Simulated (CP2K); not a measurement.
Crystal: RuW.

```xyz
2
Lattice="2.7668 0.0000 0.0000 -1.3834 2.3961 0.0000 0.0000 0.0000 4.4622" Properties=species:S:1:pos:R:3 pbc="T T T"
W     1.3834    0.7987    0.0000
Ru    0.0000    0.0000    2.2311
```

The cell comes from a database or a generator and needn't be the stable form of this composition.

| Item | Value |
| --- | --- |
| Program | CP2K 2026.2 |
| Task | single point |
| Functional | PBEsol |
| Potentials or basis | POTENTIAL_UZH W GTH-PBE-q14, Ru GTH-PBE-q16; TZVP-MOLOPT-PBE-GTH basis |
| Density cutoff | 6123 eV |
| k mesh | 11 × 11 × 6 |
| Occupations | fermi-dirac, width 0.05 eV |
| Spin | no spin polarisation |

On this cell: pressure -4.6 GPa; largest force under 0.003 eV/Å; band gap on the k mesh none (metal or under the smearing width).

The same run follows on a disturbed copy (atoms moved at random, drawn with an rms of 0.05 Å):

```
W Ru
1.0
     2.76681    0.00000    0.00000
    -1.38340    2.39613    0.00000
     0.00000    0.00000    4.46224
W Ru
1 1
Cartesian
  1.3735 0.8156 0.0040
  -0.0290 0.0071 2.2316
```

Question: What does the disturbed cell give?

Answer: The energy (extrapolated to zero smearing) moves by +0.4 meV/atom; pressure -4.6 GPa; largest force 0.070 eV/Å; band gap on the k mesh none (metal or under the smearing width).

Forces on the atoms (eV/Å):
```
W   -0.059 -0.030 -0.019
Ru   0.060  0.030  0.019
```

Stress tensor (GPa, compression positive):
```
-3.18 -0.25  0.01
-0.25 -2.91  0.00
 0.01  0.00 -7.60
```

Caveats: the potentials were made for another functional, which shifts forces and pressure; the basis of atomic orbitals isn't converged, which shifts pressures, moduli and gaps.

Cost: of two timed runs behind this (PBEsol single point; inputs of 2 atoms), the shorter took 2.3 min of wall time and the longer 3.5 min, on one thread of Arm Neoverse V1. Launch command: `OMP_NUM_THREADS=1 cp2k.psmp -i ruw_scf.inp -o ruw_scf.out`. The hosts were shared with other jobs.
